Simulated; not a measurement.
# TiMoC2 (R-3m): a series of runs

Runs on TiMoC2. Level: r2SCAN. Tasks: single point, equation of state.

Everything below comes from runs of the program. Logs are shortened: lines on timing, memory, paths and dates and some standing lists are left out, and cuts for length are marked.

## (1) Starting point

Symmetry: R-3m, No. 166, trigonal system. The conventional cell has a = 3.064 Å, b = 3.064 Å, c = 15.170 Å, α = 90.00°, β = 90.00°, γ = 120.00°. Mo (site symmetry -3m) has 6 C at 2.19 Å as nearest neighbours. Ti (site symmetry -3m) is surrounded by 6 C at 2.16 Å. C (site symmetry 3m) has 3 Ti at 2.16 Å and 3 Mo at 2.19 Å as nearest neighbours.

The cell comes from a database or a generator and needn't be the stable form of this composition.

## (2) Single point, r2SCAN, 9.66 Å³/atom (volume scaled by 0.94)

input.yaml

```yaml
crystal:
  lattice:
    - [1.500820169, 0.8664989286, 4.9534732757]
    - [-1.500820169, 0.8664989286, 4.9534732757]
    - [0.0, -1.7329978572, 4.9534732757]
  atoms:
    - { symbol: Mo, position: [0.5, 0.5, 0.5] }
    - { symbol: Ti, position: [0.0, 0.0, 0.0] }
    - { symbol: C, position: [0.25147, 0.25147, 0.25147] }
    - { symbol: C, position: [0.74853, 0.74853, 0.74853] }
hamiltonian:
  xc: r2scan
  pseudopotentials: { kind: paw }
kpoints:
  mp_grid: { grid: [10, 10, 10] }
scf:
  occupations: { method: fermi_dirac, width: 0.05 }
output:
  forces: true
  stress: true
  eigenvalues: true
```

Potentials or basis: built-in PAW.

Launch:

```
$ dft run input.yaml --threads 2 --pin off --max-ram 5632MiB --backend cpu --events-out ev --progress --plain --runs-dir out
```

The log of the run:

```text
Warning: RAYON_NUM_THREADS=2 ignored (pool sized by the plan → 2); use --threads N
basis.fft_grid_basis auto: the FFT boxes are laid along the combinations [[1, 0, -1], [0, 1, -1], [0, 0, 1]] of the cell's own vectors, 3.002, 3.002 and 5.248 Å long. The dense box has 24×24×40 points. Along the cell's own vectors, as sized, it would have 40×40×40, 2.78 times as many. Of the 12 symmetry operations that the crystal satisfies within crystal.symmetry.tolerance (time reversal apart; of a slab, those that keep its plane) the dense box along the cell's own vectors carries 12, and the one as laid loses 8 of those. basis.fft_grid_basis: typed keeps the cell's own vectors: state it where this run's energies or levels are differenced outside the engine with another run's, or held beside a run that keeps those vectors.
Engine: dft, aarch64-unknown-linux-gnu
Pseudopotentials: kind: paw
Pseudopotential: Mo, paw, valence charge 14, recommended cutoff 500 eV (meta_gga), Mo.paw
Pseudopotential: Ti, paw, valence charge 12, recommended cutoff 500 eV (meta_gga), Ti.paw
Pseudopotential: C, paw, valence charge 4, recommended cutoff 500 eV (meta_gga), C.paw
Functional definition: r2SCAN
  parameter k0 = 0.174
  parameter k1 = 0.065
  parameter a1 = 4.9479
  exchange = r2scan_x(k0 = k0, k1 = k1, a1 = a1)
  correlation = r2scan_c
Crystal: 4 atoms, lattice volume = 38.651 Å³
Basis set: ecut = 500 eV, 1009 PW (Γ), FFT grids on a1−a3, a2−a3, a3, exchange–correlation on 96×96×160 points (64 copies of the dense FFT grid, shifted against one another)
Bands: 21, of which v1, the nominal top of the filled ones, is band 17 counted from 1 (16 counted from 0)
Symmetry: 12 space group operations
Space group: R-3m (ITA 166), of the structure as read, at distance tolerance 3.4e-5 Å
k-points: 116 of 1000
Non-local potential: Mo, projectors of the file, l = 0: 3, l = 1: 2, l = 2: 2, l = 3: 1
Non-local potential: Ti, projectors of the file, l = 0: 3, l = 1: 2, l = 2: 3, l = 3: 1
Non-local potential: C, projectors of the file, l = 0: 2, l = 1: 2, l = 2: 1
PAW form: soft (Blöchl's): semilocal exchange-correlation on the pseudo side does not see the compensation charge
PAW frozen core: Mo, regenerated for the run's functional (the file was generated under x = pbe(κ = 0.804, μ = 0.2195149727645171), c = pbe(β = 0.06672455060314922))
PAW frozen core: Ti, regenerated for the run's functional (the file was generated under x = pbe(κ = 0.804, μ = 0.2195149727645171), c = pbe(β = 0.06672455060314922))
PAW frozen core: C, regenerated for the run's functional (the file was generated under x = pbe(κ = 0.804, μ = 0.2195149727645171), c = pbe(β = 0.06672455060314922))
PAW one-centre angular grid: Mo, 590 points (default); XC on 160 Gauss nodes
PAW one-centre angular grid: Ti, 590 points (default); XC on 160 Gauss nodes
PAW one-centre angular grid: C, 302 points (default); XC on 239 of its mesh's 2573 points in the sphere
Initial density: superposition of atomic densities (neutral atoms: chi_scale 0, normalization atom), corrected by the library's trained network
Initial wavefunctions: pseudopotential atomic-orbital guess
Functional: x = r2scan, c = r2scan; τ floored in thin density (d = 2e-4 eV/Å³)
SCF iter   1: F=—  HF=-7977.222377 eV  |F-HF|=—  |Δ(HF+E_count)|=         —  Δρ=2.00e-2  dr2=1.95e-1  dr2_τ=3.23e-1  ethr=1.77e-3  ⟨swp⟩=5.5  Hψ=22401  notcnv=0  defer=68
automatic band count: the SCF goes on with 25 bands, as 21 were too few: the levels above may hold too much charge
preconditioner: auto → Kerker (q_TF=auto, 2.671 Å⁻¹)  [metal: Δε(μ)=0.027 eV  Ē_g=9.488 eV  σ=0.050 eV  W_gap=0.13  n_scr=16 (ndim 8)  ℏωp=25.3 eV  f_vac=0.000  D(μ)=0.93/eV (n_scr^D=2)]
SCF iter   2: F=—  HF=-7977.301647 eV  |F-HF|=—  |Δ(HF+E_count)|=   7.93e-2  Δρ=6.77e-3  dr2=9.55e-3  dr2_τ=3.61e-3  ethr=5.74e-4  ⟨swp⟩=2.6  Hψ=5673  notcnv=0  defer=197
SCF iter   3: F=—  HF=-7977.304409 eV  |F-HF|=—  |Δ(HF+E_count)|=   2.76e-3  Δρ=4.03e-3  dr2=3.01e-3  dr2_τ=2.36e-4  ethr=2.81e-5  ⟨swp⟩=2.9  Hψ=4186  notcnv=0  defer=197
SCF iter   4: F=—  HF=-7977.306217 eV  |F-HF|=—  |Δ(HF+E_count)|=   1.81e-3  Δρ=1.01e-3  dr2=4.22e-4  dr2_τ=1.30e-4  ethr=8.84e-6  ⟨swp⟩=2.0  Hψ=4349  notcnv=0  defer=197
SCF iter   5: F=—  HF=-7977.306359 eV  |F-HF|=—  |Δ(HF+E_count)|=   1.43e-4  Δρ=3.10e-4  dr2=2.96e-5  dr2_τ=1.58e-6  ethr=1.24e-6  ⟨swp⟩=2.0  Hψ=3706  notcnv=0  defer=197
SCF iter   6: F=—  HF=-7977.306406 eV  |F-HF|=—  |Δ(HF+E_count)|=   4.63e-5  Δρ=7.87e-5  dr2=2.27e-6  dr2_τ=9.82e-8  ethr=8.71e-8  ⟨swp⟩=2.0  Hψ=4267  notcnv=0  defer=197
SCF iter   7: F=—  HF=-7977.306408 eV  |F-HF|=—  |Δ(HF+E_count)|=   2.68e-6  Δρ=2.80e-5  dr2=5.38e-7  dr2_τ=2.27e-8  ethr=6.69e-9  ⟨swp⟩=2.0  Hψ=4015  notcnv=0  defer=197
SCF iter   8: F=-7977.306408 eV  HF=-7977.306408 eV  |F-HF|=1.30e-8  |Δ(HF+E_count)|=   2.65e-8  Δρ=6.10e-6  dr2=1.16e-8  dr2_τ=2.29e-9  ethr=2.94e-10  ⟨swp⟩=7.8  Hψ=12316  notcnv=0
SCF 1 converged in 8 iterations: F = -7977.306408 eV  dr2 = 1.16e-8
SCF converged after 8 iterations
Free energy (F): -7977.306408 eV
Harris-Foulkes:  -7977.306408 eV  (|F-HF|=1.30e-8)
Internal energy: -7977.298097 eV  (E = F + TS)
E sigma→0 (E₀):  -7977.302252 eV
Entropy (-TS):   -0.008312 eV (-2.078 meV/atom)
Fermi energy:    19.138230 eV
--- Per-component energies (eV) ---
  E_band       = -137.683937
  E_kinetic    = 901.017700
  E_local      = -1539.593713  (includes V_loc(G=0)·N_el)
  E_nonlocal   = 199.157102
  E_hartree    = 565.698693
  E_xc         = -371.609479
  E_vxc        = -527.010471  (∫ρ·V_xc dr)
  E_paw        = -4474.024878  (= ΣΔE_a)
  E_vpaw       = -335.541394  (= ΣTr[D̂ρ^β])
  E_aug_tail   = 0.000114  (compensation charges beyond the density's cutoff)
  E_vtau       = 32.891317  (kinetic-family band-sum trace: ∫τ·v_τ [+ j·A + Jᵃ·Aᵃ] dr)
  E_ewald      = -3257.419428
  E_core_change = -0.524208  (= ΣΔE_core)
  E_smearing   = -0.008312  (= −TS)
  E_closure    = 0.000000  (closes the sum)
  Σ components = -7977.306408   (vs F -7977.306408, Δ=0.00e0)
--- Forces (eV/Å), atoms counted from 1 ---
  atom   1  Mo    -0.00000000     0.00000000    -0.00000000
  atom   2  Ti     0.00000000     0.00000000    -0.00000000
  atom   3  C     -0.00000000    -0.00000000     0.05273292
  atom   4  C      0.00000000     0.00000000    -0.05273292
  max |Σ_I F_I| component: 6.94e-18 eV/Å
--- Stress (GPa, compression-positive) ---
       17.351616       0.000000      -0.000000
        0.000000      17.351616      -0.000000
       -0.000000      -0.000000      17.813078
  P = ⅓ Tr σ = 17.5054 GPa (175.054 kbar)
--- Band table (eV; the first three rows and the last of 116) ---
  k-point 0: bands = ["-44.7429", "-40.4788", "-18.2073", "-17.8306", "-17.8306", "-15.7861", "-15.4693", "-15.4693", "4.2887", "8.3229", "10.9392", "13.6853", "13.6853", "17.7150", "17.7150", "17.8150", "19.3415", "19.3955", "19.3955", "19.4454", "19.4454", "21.1959", "21.1959", "22.6698", "26.6285"]
  k-point 1: bands = ["-44.7345", "-40.4726", "-18.1893", "-17.9018", "-17.8464", "-15.7829", "-15.5174", "-15.4798", "4.5360", "8.1022", "11.2323", "13.7904", "13.8305", "16.9243", "17.3015", "17.3477", "17.8458", "19.0230", "19.8837", "20.5128", "21.0470", "21.1975", "21.7399", "22.5098", "26.6527"]
  k-point 2: bands = ["-44.7123", "-40.4564", "-18.1423", "-18.0845", "-17.8876", "-15.7748", "-15.6416", "-15.5071", "5.2052", "7.6671", "11.9086", "13.9481", "14.1826", "15.0273", "16.3508", "16.5684", "17.8899", "19.3396", "20.5798", "20.9463", "20.9899", "22.0557", "22.2838", "23.9224", "25.4801"]
  k-point 115: bands = ["-44.7425", "-40.4798", "-18.1570", "-17.8303", "-17.8303", "-15.8557", "-15.4700", "-15.4700", "5.5980", "6.0431", "13.6591", "14.4682", "14.4682", "14.7966", "16.0201", "16.0201", "18.4539", "18.4539", "20.2534", "20.2534", "20.6895", "20.9645", "24.4801", "24.4801", "24.8106"]
```

It took 9.9 s on 2 threads of Arm Neoverse V1, shared host; peak memory 0.51 GiB.

What came out:

| Property | Result |
| --- | --- |
| Free energy | -7977.3064 eV |
| Pressure | 17.5 GPa |
| Largest force | 0.053 eV/Å |
| Band gap on the k mesh | none (metal or under the smearing width) |

Caveat: the PAW data sets come from PBE, with cores solved anew for the run's functional, which leaves a small shift of forces and pressure.

## (3) Single point, r2SCAN, 9.87 Å³/atom (volume scaled by 0.96)

input.yaml: that of step 2 with these lines changed.

```diff
@@ -2,5 +2,5 @@
   lattice:
-    - [1.500820169, 0.8664989286, 4.9534732757]
-    - [-1.500820169, 0.8664989286, 4.9534732757]
-    - [0.0, -1.7329978572, 4.9534732757]
+    - [1.5113896734, 0.8726012348, 4.9883580397]
+    - [-1.5113896734, 0.8726012348, 4.9883580397]
+    - [0.0, -1.7452024696, 4.9883580397]
   atoms:
```

Potentials or basis: built-in PAW.

Launch:

```
$ dft run input.yaml --threads 2 --pin off --max-ram 5632MiB --backend cpu --events-out ev --progress --plain --runs-dir out
```

It took 9.6 s on 2 threads of Arm Neoverse V1, shared host; peak memory 0.51 GiB.

The run converged. Its results:

```
Free energy            : -7977.3761 eV
Pressure               : 9.8 GPa
Largest force          : 0.016 eV/Å
Band gap on the k mesh : none (metal or under the smearing width)
```

Caveat: the PAW data sets come from PBE, with cores solved anew for the run's functional, which leaves a small shift of forces and pressure.

## (4) Single point, r2SCAN, 10.07 Å³/atom (volume scaled by 0.98)

input.yaml: that of step 3 with these lines changed.

```diff
@@ -2,5 +2,5 @@
   lattice:
-    - [1.5113896734, 0.8726012348, 4.9883580397]
-    - [-1.5113896734, 0.8726012348, 4.9883580397]
-    - [0.0, -1.7452024696, 4.9883580397]
+    - [1.5218133798, 0.8786193645, 5.022761596]
+    - [-1.5218133798, 0.8786193645, 5.022761596]
+    - [0.0, -1.7572387291, 5.022761596]
   atoms:
@@ -21 +21,5 @@
   eigenvalues: true
+  write_density: true
+  write_potential: true
+  elf: true
+  volumetric_format: npy
```

Launch:

```
$ dft run input.yaml --threads 2 --pin off --max-ram 5632MiB --backend cpu --events-out ev --progress --plain --runs-dir out
```

It took 14 s on 2 threads of Arm Neoverse V1, shared host; peak memory 0.53 GiB.

The run converged. Its results:

```
Free energy            : -7977.4081 eV
Pressure               : 2.8 GPa
Largest force          : 0.078 eV/Å
Band gap on the k mesh : none (metal or under the smearing width)
```

Caveat: the PAW data sets come from PBE, with cores solved anew for the run's functional, which leaves a small shift of forces and pressure.

## (5) Single point, r2SCAN, 10.28 Å³/atom

input.yaml: that of step 4 with these lines changed.

```diff
@@ -2,5 +2,5 @@
   lattice:
-    - [1.5218133798, 0.8786193645, 5.022761596]
-    - [-1.5218133798, 0.8786193645, 5.022761596]
-    - [0.0, -1.7572387291, 5.022761596]
+    - [1.5320962146, 0.8845561619, 5.0567002039]
+    - [-1.5320962146, 0.8845561619, 5.0567002039]
+    - [0.0, -1.7691123239, 5.0567002039]
   atoms:
```

Launch:

```
$ dft run input.yaml --threads 2 --pin off --max-ram 5632MiB --backend cpu --events-out ev --progress --plain --runs-dir out
```

It took 14 s on 2 threads of Arm Neoverse V1, shared host; peak memory 0.53 GiB.

Results (log left out):

* Free energy: -7977.4062 eV
* Pressure: -3.5 GPa
* Largest force: 0.134 eV/Å
* Band gap on the k mesh: none (metal or under the smearing width)

Caveat: the PAW data sets come from PBE, with cores solved anew for the run's functional, which leaves a small shift of forces and pressure.

## (6) Single point, r2SCAN, 10.49 Å³/atom (volume scaled by 1.02)

input.yaml: that of step 5 with these lines changed.

```diff
@@ -2,5 +2,5 @@
   lattice:
-    - [1.5320962146, 0.8845561619, 5.0567002039]
-    - [-1.5320962146, 0.8845561619, 5.0567002039]
-    - [0.0, -1.7691123239, 5.0567002039]
+    - [1.5422428428, 0.8904143204, 5.0901892607]
+    - [-1.5422428428, 0.8904143204, 5.0901892607]
+    - [0.0, -1.780828641, 5.0901892607]
   atoms:
@@ -21,5 +21 @@
   eigenvalues: true
-  write_density: true
-  write_potential: true
-  elf: true
-  volumetric_format: npy
```

Potentials or basis: built-in PAW.

Launch:

```
$ dft run input.yaml --threads 2 --pin off --max-ram 5632MiB --backend cpu --events-out ev --progress --plain --runs-dir out
```

It took 10 s on 2 threads of Arm Neoverse V1, shared host; peak memory 0.52 GiB.

The run converged. Its results:

| Quantity | Value |
| --- | --- |
| Free energy | -7977.3737 eV |
| Pressure | -9.1 GPa |
| Largest force | 0.186 eV/Å |
| Band gap on the k mesh | none (metal or under the smearing width) |

Caveat: the PAW data sets come from PBE, with cores solved anew for the run's functional, which leaves a small shift of forces and pressure.

## (7) Single point, r2SCAN, 10.69 Å³/atom (volume scaled by 1.04)

input.yaml: that of step 6 with these lines changed.

```diff
@@ -2,5 +2,5 @@
   lattice:
-    - [1.5422428428, 0.8904143204, 5.0901892607]
-    - [-1.5422428428, 0.8904143204, 5.0901892607]
-    - [0.0, -1.780828641, 5.0901892607]
+    - [1.5522576874, 0.8961963936, 5.1232433639]
+    - [-1.5522576874, 0.8961963936, 5.1232433639]
+    - [0.0, -1.7923927874, 5.1232433639]
   atoms:
@@ -21 +21,5 @@
   eigenvalues: true
+  write_density: true
+  write_potential: true
+  elf: true
+  volumetric_format: npy
```

Launch:

```
$ dft run input.yaml --threads 2 --pin off --max-ram 5632MiB --backend cpu --events-out ev --progress --plain --runs-dir out
```

Wall time 16 s (2 threads of Arm Neoverse V1, shared host); peak memory 0.53 GiB.

The run converged. Its results:

| Quantity | Value |
| --- | --- |
| Free energy | -7977.3137 eV |
| Pressure | -14.2 GPa |
| Largest force | 0.232 eV/Å |
| Band gap on the k mesh | none (metal or under the smearing width) |

Caveat: the PAW data sets come from PBE, with cores solved anew for the run's functional, which leaves a small shift of forces and pressure.

## (8) Single point, r2SCAN, 10.90 Å³/atom (volume scaled by 1.06)

input.yaml: that of step 7 with these lines changed.

```diff
@@ -2,5 +2,5 @@
   lattice:
-    - [1.5522576874, 0.8961963936, 5.1232433639]
-    - [-1.5522576874, 0.8961963936, 5.1232433639]
-    - [0.0, -1.7923927874, 5.1232433639]
+    - [1.5621449456, 0.9019048048, 5.155876367]
+    - [-1.5621449456, 0.9019048048, 5.155876367]
+    - [0.0, -1.8038096098, 5.155876367]
   atoms:
@@ -21,5 +21 @@
   eigenvalues: true
-  write_density: true
-  write_potential: true
-  elf: true
-  volumetric_format: npy
```

Launch:

```
$ dft run input.yaml --threads 2 --pin off --max-ram 5632MiB --backend cpu --events-out ev --progress --plain --runs-dir out
```

It took 11 s on 2 threads of Arm Neoverse V1, shared host; peak memory 0.53 GiB.

It converged, with:

* Free energy: -7977.2290 eV
* Pressure: -18.8 GPa
* Largest force: 0.274 eV/Å
* Band gap on the k mesh: none (metal or under the smearing width)

Caveat: the PAW data sets come from PBE, with cores solved anew for the run's functional, which leaves a small shift of forces and pressure.

## (9) Equation of state, r2SCAN

Potentials or basis: built-in PAW.

This step only gathers the single runs of the series.

What came out:

| Quantity | Value |
| --- | --- |
| Equilibrium volume | 10.16 Å³/atom |
| Bulk modulus at fixed shape and positions | 312 GPa |
| Pressure derivative of the bulk modulus | 4.2 |

Energy against volume, from the lowest point:
| volume (Å³/atom) | energy (meV/atom) |
| --- | --- |
| 9.663 | 25.42 |
| 9.868 | 8.00 |
| 10.074 | 0.00 |
| 10.279 | 0.48 |
| 10.485 | 8.60 |
| 10.691 | 23.59 |
| 10.896 | 44.78 |

Caveat: the cell was scaled at fixed shape and fractional positions, which overstates the stiffness of a crystal with free parameters, most of all of layers and chains; the PAW data sets were made with another functional, which shifts forces and pressure a little.
